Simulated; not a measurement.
# ScSn3S6: one candidate of a structure search

The task: take a trial cell of ScSn3S6 to zero force and stress.

Method: DFT PBE, scalar-relativistic, plane waves, PAW.

1 further run of the same task is left out (it didn't finish).

**1. The system as given**

The structure is cubic, space group Im-3m (No. 229). Conventional cell: a = 8.503 Å, b = 8.503 Å, c = 8.503 Å, α = 90.00°, β = 90.00°, γ = 90.00°. Sc (site symmetry m-3m) is surrounded by 6 Sn at 4.25 Å. Around Sn (site symmetry 4/mmm) lie 4 S at 2.13 Å. S (site symmetry -4m2) has 2 Sn at 2.13 Å as nearest neighbours.

Coordinates:

```xyz
10
Lattice="-4.2516 4.2516 4.2516 4.2516 -4.2516 4.2516 4.2516 4.2516 -4.2516" Properties=species:S:1:pos:R:3 pbc="T T T"
Sc    0.0000    0.0000    0.0000
Sn    0.0000    4.2516    0.0000
Sn    0.0000    0.0000    4.2516
Sn    4.2516    0.0000    0.0000
S     2.1258    0.0000    4.2516
S     2.1258    4.2516    0.0000
S     4.2516    0.0000    2.1258
S     0.0000    4.2516    2.1258
S     4.2516    2.1258    0.0000
S     0.0000    2.1258    4.2516
```

The cell is invented: 4-connected net, bridging atoms on its edges, guests in its cages (Im-3m, No. 229). Lengths come from tabulated atomic sizes and are only a guess.

**2. A first look at the guess**

input.yaml

```yaml
crystal:
  lattice:
    - [-4.25162033, 4.25162033, 4.25162033]
    - [4.25162033, -4.25162033, 4.25162033]
    - [4.25162033, 4.25162033, -4.25162033]
  atoms:
    - { symbol: Sc, position: [0.0, 0.0, 0.0] }
    - { symbol: Sn, position: [0.5, 0.0, 0.5] }
    - { symbol: Sn, position: [0.5, 0.5, 0.0] }
    - { symbol: Sn, position: [0.0, 0.5, 0.5] }
    - { symbol: S, position: [0.5, 0.75, 0.25] }
    - { symbol: S, position: [0.5, 0.25, 0.75] }
    - { symbol: S, position: [0.25, 0.75, 0.5] }
    - { symbol: S, position: [0.75, 0.25, 0.5] }
    - { symbol: S, position: [0.25, 0.5, 0.75] }
    - { symbol: S, position: [0.75, 0.5, 0.25] }
basis:
  ecutwfc: 420
kpoints:
  mp_grid: { grid: [4, 4, 4] }
hamiltonian:
  xc: pbe
scf:
  occupations: { method: gaussian, width: 0.1 }
  lower_state_search: "off"
output:
  forces: true
  stress: true
  eigenvalues: true
```

Run with:

```bash
$ dft run input.yaml --threads 1 --pin off --max-ram 2560MiB --backend cpu --events-out ev --progress --plain --runs-dir out
```

The program printed (excerpt; [...] marks lines left out):

```text
[...]
SCF converged after 11 iterations
Free energy (F): -25602.053012 eV
[...]
E sigma→0 (E₀):  -25602.001712 eV
Entropy (-TS):   -0.102601 eV (-10.260 meV/atom)
Fermi energy:    4.681956 eV
[...]
--- Forces (eV/Å), atoms counted from 1 ---
  atom   1  Sc    -0.00000000     0.00000000     0.00000000
  atom   2  Sn     0.00000000     0.00000000     0.00000000
  atom   3  Sn     0.00000000     0.00000000     0.00000000
  atom   4  Sn     0.00000000     0.00000000     0.00000000
  atom   5  S      0.00000000     0.00000000    -0.00000000
  atom   6  S      0.00000000    -0.00000000     0.00000000
  atom   7  S      0.00000000     0.00000000     0.00000000
  atom   8  S      0.00000000     0.00000000     0.00000000
[...]
--- Stress (GPa, compression-positive) ---
       30.484327       0.000000      -0.000000
        0.000000      30.484327      -0.000000
       -0.000000       0.000000      30.484327
  P = ⅓ Tr σ = 30.4843 GPa (304.843 kbar)
--- Band table (eV; the first three rows and the last of 8) ---
[...]
```

Wall time 14 s (1 thread of Arm Neoverse V1, shared host); peak memory 0.55 GiB.

From the probe: pressure 30.5 GPa, largest force 0.00 eV/Å, gap on this mesh none (metal). A cheap, loose relaxation comes first.

(Part 1 of 4 ends here.)
